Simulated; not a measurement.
# B4Ru: from a guess to a relaxed structure, part 2 of 2

The task: take a trial cell of B4Ru to zero force and stress.

DFT PBE, scalar-relativistic, plane waves, PAW. The steps go on from the part before.

## Step 4: Spin check on a coarse mesh

input.yaml reads:

```yaml
crystal:
  lattice:
    - [-2.3627954823, 2.3627954823, 2.3627954823]
    - [2.3627954823, -2.3627954823, 2.3627954823]
    - [2.3627954823, 2.3627954823, -2.3627954823]
  atoms:
    - { symbol: B, position: [0.0, 0.5, 0.0] }
    - { symbol: B, position: [0.5, 0.5, 0.5] }
    - { symbol: B, position: [0.0, 0.0, 0.5] }
    - { symbol: B, position: [0.5, 0.0, 0.0] }
    - { symbol: Ru, position: [0.0, 0.0, 0.0], spin: 1.0 }
basis:
  ecutwfc: 420
kpoints:
  mp_grid: { grid: [6, 6, 6] }
hamiltonian:
  xc: pbe
scf:
  occupations: { method: gaussian, width: 0.1 }
  lower_state_search: "off"
output:
  forces: true
  stress: true
  eigenvalues: true
  populations: true
magnetization:
  spin_polarized: true
```

Launch:

```console
$ dft run input.yaml --threads 1 --pin off --max-ram 2560MiB --backend cpu --events-out ev --progress --plain --runs-dir out
```

The program printed, shortened:

```text
[...]
SCF converged after 14 iterations
Magnetization: 0.0000 μB (14.0000 up, 14.0000 down)
Absolute magnetization: 0.0000 μB (∫|ρ↑−ρ↓|, with the PAW one-centre terms)
Spin contamination: 0.0000 ħ² per cell (⟨S²⟩ above its minimum at these occupations)
Per-site moments (μB) at R_I (Å): [(2.6313711521312427e-7, 0.8440743760427982), (2.6313711501294915e-7, 0.8440743760427982), (2.631371148522417e-7, 0.8440743760427982), (2.631371149528458e-7, 0.8440743760427982), (-1.2496364794854045e-8, 0.8440743760427982)]
Free energy (F): -6497.659056 eV
[...]
E sigma→0 (E₀):  -6497.653966 eV
Entropy (-TS):   -0.010180 eV (-2.036 meV/atom)
Fermi energy:    11.398015 eV
[...]
--- Forces (eV/Å), atoms counted from 1 ---
  atom   1  B      0.00000000    -0.00000000     0.00000000
  atom   2  B      0.00000000    -0.00000000     0.00000000
  atom   3  B      0.00000000    -0.00000000    -0.00000000
  atom   4  B      0.00000000    -0.00000000    -0.00000000
  atom   5  Ru    -0.00000000     0.00000000    -0.00000000
[...]
--- Stress (GPa, compression-positive) ---
       -0.094027       0.000000      -0.000000
        0.000000      -0.094027       0.000000
        0.000000       0.000000      -0.094027
  P = ⅓ Tr σ = -0.0940 GPa (-0.940 kbar)
--- Band table (eV; the first three rows and the last of 32) ---
  k-point 0 ↑: bands = ["-62.8115", "-32.9167", "-32.9167", "-32.9167", "-1.1112", "4.3572", "4.3572", "4.3572", "7.8120", "7.8120", "8.9501", "8.9501", "8.9501", "8.9557", "8.9557", "8.9557", "15.4698", "15.4698", "15.4698", "17.1294"]
[...]
--- Löwdin populations: 5 sites ---
  site symbol       q [e]    m [muB]
     0      B      3.1259     0.0000
     1      B      3.1259     0.0000
     2      B      3.1259     0.0000
     3      B      3.1259     0.0000
     4     Ru     15.4169    -0.0000
  spilling = 0.002846 (of n_electrons = 28.000000)
```

Run time: 7.9 s. Hardware: 1 thread of Intel Xeon at 2.50GHz (Skylake/Cascade Lake), shared host; peak memory 0.34 GiB.

By site:

```csv
atom,Löwdin electrons
B1,3.13
B2,3.13
B3,3.13
B4,3.13
Ru5,15.42
```

The same cell is solved with trial moments on Ru. The largest site moment that stays is 0.00 μB and the cell's total 0.00 μB. The workflow keeps spin only above 0.25 μB on a site, so the next run goes without spin.

## Step 5: Relaxation on the finer mesh

The end of the coarse run is made exact in the group found at a tolerance of 0.06 Å and reduced to its primitive cell.

input.yaml reads:

```yaml
crystal:
  lattice:
    - [-2.3627954823, 2.3627954823, 2.3627954823]
    - [2.3627954823, -2.3627954823, 2.3627954823]
    - [2.3627954823, 2.3627954823, -2.3627954823]
  atoms:
    - { symbol: B, position: [0.0, 0.5, 0.0] }
    - { symbol: B, position: [0.5, 0.5, 0.5] }
    - { symbol: B, position: [0.0, 0.0, 0.5] }
    - { symbol: B, position: [0.5, 0.0, 0.0] }
    - { symbol: Ru, position: [0.0, 0.0, 0.0] }
basis:
  ecutwfc: 420
kpoints:
  mp_grid: { grid: [12, 12, 12] }
hamiltonian:
  xc: pbe
scf:
  occupations: { method: gaussian, width: 0.1 }
output:
  forces: true
  stress: true
  eigenvalues: true
relax:
  adjacent_minimum: "off"
  f_tol: 0.01
  max_steps: 80
  cell: { stress_tol: 0.05 }
```

Launch:

```console
$ dft run input.yaml --threads 1 --pin off --max-ram 2560MiB --backend cpu --events-out ev --progress --plain --runs-dir out
```

The program printed, shortened:

```text
Warning: RAYON_NUM_THREADS=1 ignored (pool sized by the plan → 1); use --threads N
[...]
[... 4 set-up lines as earlier in the session ...]
[...]
Crystal: 5 atoms, lattice volume = 52.764 Å³
Basis set: ecut = 420 eV, 1055 PW (Γ), exchange–correlation on 60×60×60 points (8 copies of the dense FFT grid, shifted against one another)
Bands: 19, of which v1, the nominal top of the filled ones, is band 14 counted from 1 (13 counted from 0)
Symmetry: 48 space group operations
Space group: Im-3m (ITA 229), of the structure as read, at distance tolerance 3.8e-5 Å
k-points: 72 of 1728
[...]
SCF iter   1: F=—  HF=-6497.670956 eV  |F-HF|=—  |Δ(HF+E_count)|=         —  Δρ=1.12e-2  dr2=5.62e-2  ethr=1.77e-3  ⟨swp⟩=5.3  Hψ=6024  notcnv=0
[...]
  P = ⅓ Tr σ = -0.0128 GPa (-0.128 kbar)
--- Band table (eV; the first three rows and the last of 72) ---
  k-point 0: bands = ["-62.7731", "-32.8817", "-32.8817", "-32.8817", "-1.1106", "4.3672", "4.3672", "4.3672", "7.8347", "7.8347", "8.9503", "8.9503", "8.9503", "8.9590", "8.9590", "8.9590", "15.4884", "15.4884", "15.4884"]
[...]
--- Relaxed structure (2 steps of the walk, 2 accepted, 1 SCFs on fresh bases) ---
  F+E_penalty+E_count = -6497.66344254 eV   max|allowed force component| = 2.156e-30 eV/Å   (the final SCF, on the basis selected at the relaxed cell)
  cell:  # Å, volume = 52.7437 Å³
    - [-2.362491509902842, 2.362491509902842, 2.362491509902842]
    - [2.362491509902842, -2.362491509902842, 2.362491509902842]
    - [2.362491509902842, 2.362491509902842, -2.362491509902842]
  atoms:
    - { symbol: B, position: [0.0, 0.5, 0.0] }
    - { symbol: B, position: [0.5, 0.5, 0.5] }
    - { symbol: B, position: [0.0, 0.0, 0.5] }
    - { symbol: B, position: [0.5, 0.0, 0.0] }
    - { symbol: Ru, position: [2.377393944253453e-36, -1.634458336674249e-36, 1.485871215158407e-37] }
```

Wall time 27 s (1 thread of Intel Xeon at 2.50GHz (Skylake/Cascade Lake), shared host); peak memory 0.4 GiB.

Step by step:

```csv
step,E - E(step 1) (eV/cell),largest force component (eV/Å),pressure (GPa),volume (Å³)
1,0.0000,0.0000,-0.09,52.76
2,0.0000,0.0000,-0.01,52.74
3,0.0000,0.0000,-0.01,52.74
```

Step 1 is the start. Step 3 repeats the geometry before it on a plane-wave basis chosen anew for that cell, so its energy need not be comparable with the rows above.

Lengths and angles in the start's conventional setting:

|  | before | after | change |
| --- | --- | --- | --- |
| a (Å) | 4.726 | 4.725 | 0.0 % |
| b (Å) | 4.726 | 4.725 | 0.0 % |
| c (Å) | 4.726 | 4.725 | 0.0 % |
| volume (Å³/atom) | 10.55 | 10.55 | 0.0 % |
| shortest distance (Å) | 2.046 | 2.046 | 0.0 % |
| space group (0.01 Å) | Im-3m | Im-3m | same |

Forces and stress were held to the start's 48 operations: a distortion of lower symmetry was not tested.

## Step 6: Changing settings: ecutrho_ratio 12, mp_grid.shift [0.5, 0.5, 0.5], ecutwfc left out

input.yaml reads:

```yaml
crystal:
  lattice:
    - [-2.3624915099, 2.3624915099, 2.3624915099]
    - [2.3624915099, -2.3624915099, 2.3624915099]
    - [2.3624915099, 2.3624915099, -2.3624915099]
  atoms:
    - { symbol: B, position: [0.0, 0.5, 0.0] }
    - { symbol: B, position: [0.5, 0.5, 0.5] }
    - { symbol: B, position: [0.0, 0.0, 0.5] }
    - { symbol: B, position: [0.5, 0.0, 0.0] }
    - { symbol: Ru, position: [0.0, 0.0, 0.0] }
basis:
  ecutrho_ratio: 12
kpoints:
  mp_grid: { grid: [12, 12, 12], shift: [0.5, 0.5, 0.5] }
hamiltonian:
  xc: pbe
scf:
  occupations: { method: gaussian, width: 0.1 }
output:
  forces: true
  eigenvalues: true
  stress: true
```

Launch:

```console
$ dft run input.yaml --threads 1 --pin off --max-ram 2560MiB --backend cpu --events-out ev --progress --plain --runs-dir out
```

The program printed, shortened:

```text
Warning: RAYON_NUM_THREADS=1 ignored (pool sized by the plan → 1); use --threads N
[...]
[... 4 set-up lines as earlier in the session ...]
[...]
Crystal: 5 atoms, lattice volume = 52.744 Å³
Basis set: ecut = 420 eV, 1055 PW (Γ), exchange–correlation on 96×96×96 points (8 copies of the dense FFT grid, shifted against one another)
Bands: 19, of which v1, the nominal top of the filled ones, is band 14 counted from 1 (13 counted from 0)
[... 2 set-up lines as earlier in the session ...]
k-points: 68 of 1728
[...]
SCF iter   1: F=—  HF=-6497.683469 eV  |F-HF|=—  |Δ(HF+E_count)|=         —  Δρ=1.11e-2  dr2=5.31e-2  ethr=1.77e-3  ⟨swp⟩=5.3  Hψ=5702  notcnv=0
[...]
SCF converged after 6 iterations
Free energy (F): -6497.676381 eV
[...]
E sigma→0 (E₀):  -6497.671427 eV
Entropy (-TS):   -0.009909 eV (-1.982 meV/atom)
Fermi energy:    11.358903 eV
[...]
--- Forces (eV/Å), atoms counted from 1 ---
  atom   1  B      0.00000000    -0.00000000     0.00000000
  atom   2  B     -0.00000000     0.00000000     0.00000000
  atom   3  B      0.00000000    -0.00000000    -0.00000000
  atom   4  B      0.00000000    -0.00000000    -0.00000000
  atom   5  Ru    -0.00000000     0.00000000     0.00000000
[...]
--- Stress (GPa, compression-positive) ---
       -0.068242       0.000000       0.000000
       -0.000000      -0.068242       0.000000
       -0.000000      -0.000000      -0.068242
  P = ⅓ Tr σ = -0.0682 GPa (-0.682 kbar)
--- Band table (eV; the first three rows and the last of 68) ---
  k-point 0: bands = ["-62.7767", "-32.8848", "-32.8848", "-32.8847", "-0.9818", "4.2373", "4.2373", "4.4399", "7.5311", "7.5311", "8.4213", "8.8376", "8.8376", "9.0675", "9.5363", "9.5363", "15.3603", "15.4751", "15.4751"]
[...]
```

Wall time 7.2 s (1 thread of Intel Xeon at 2.50GHz (Skylake/Cascade Lake), shared host); peak memory 0.47 GiB.

```csv
run,ending,energy change,pressure (GPa),gap (eV),force (eV/Å),cycles,time
step 5,converged,0,0.0,0.00,0.00,-,27 s
variant,converged,-2.6 meV/atom,-0.1,0.00,0.00,6,7.2 s
```

Changing the numerical grids and k-point mesh moves the energy by -2.6 meV/atom. The mesh and an integration grid changed together, so this run can't say which moved the energy.

## Step 7: Summary of results

What follows sums up all 2 parts.

| quantity | value |
| --- | --- |
| symmetry at the end (tolerance 0.05 Å) | space group Im-3m (No. 229) |
| conventional cell | a = 4.725 Å, b = 4.725 Å, c = 4.725 Å, α = 90.00°, β = 90.00°, γ = 90.00° |
| volume | 10.55 Å³/atom |
| energy over the elements | +0.94 eV/atom |
| gap on the mesh | none (metal) |

In words: The symmetry goes from space group I-43m (No. 217) to space group Im-3m (No. 229), at nearly the size of the first guess. With a positive formation energy it can't be a ground state. No finished test with a distortion of lower symmetry is shown, so the end may be a saddle point. Where forces pass 15 eV/Å atoms stand far too close, the PAW spheres overlap strongly and those numbers are rough. Other magnetic orders were not searched.
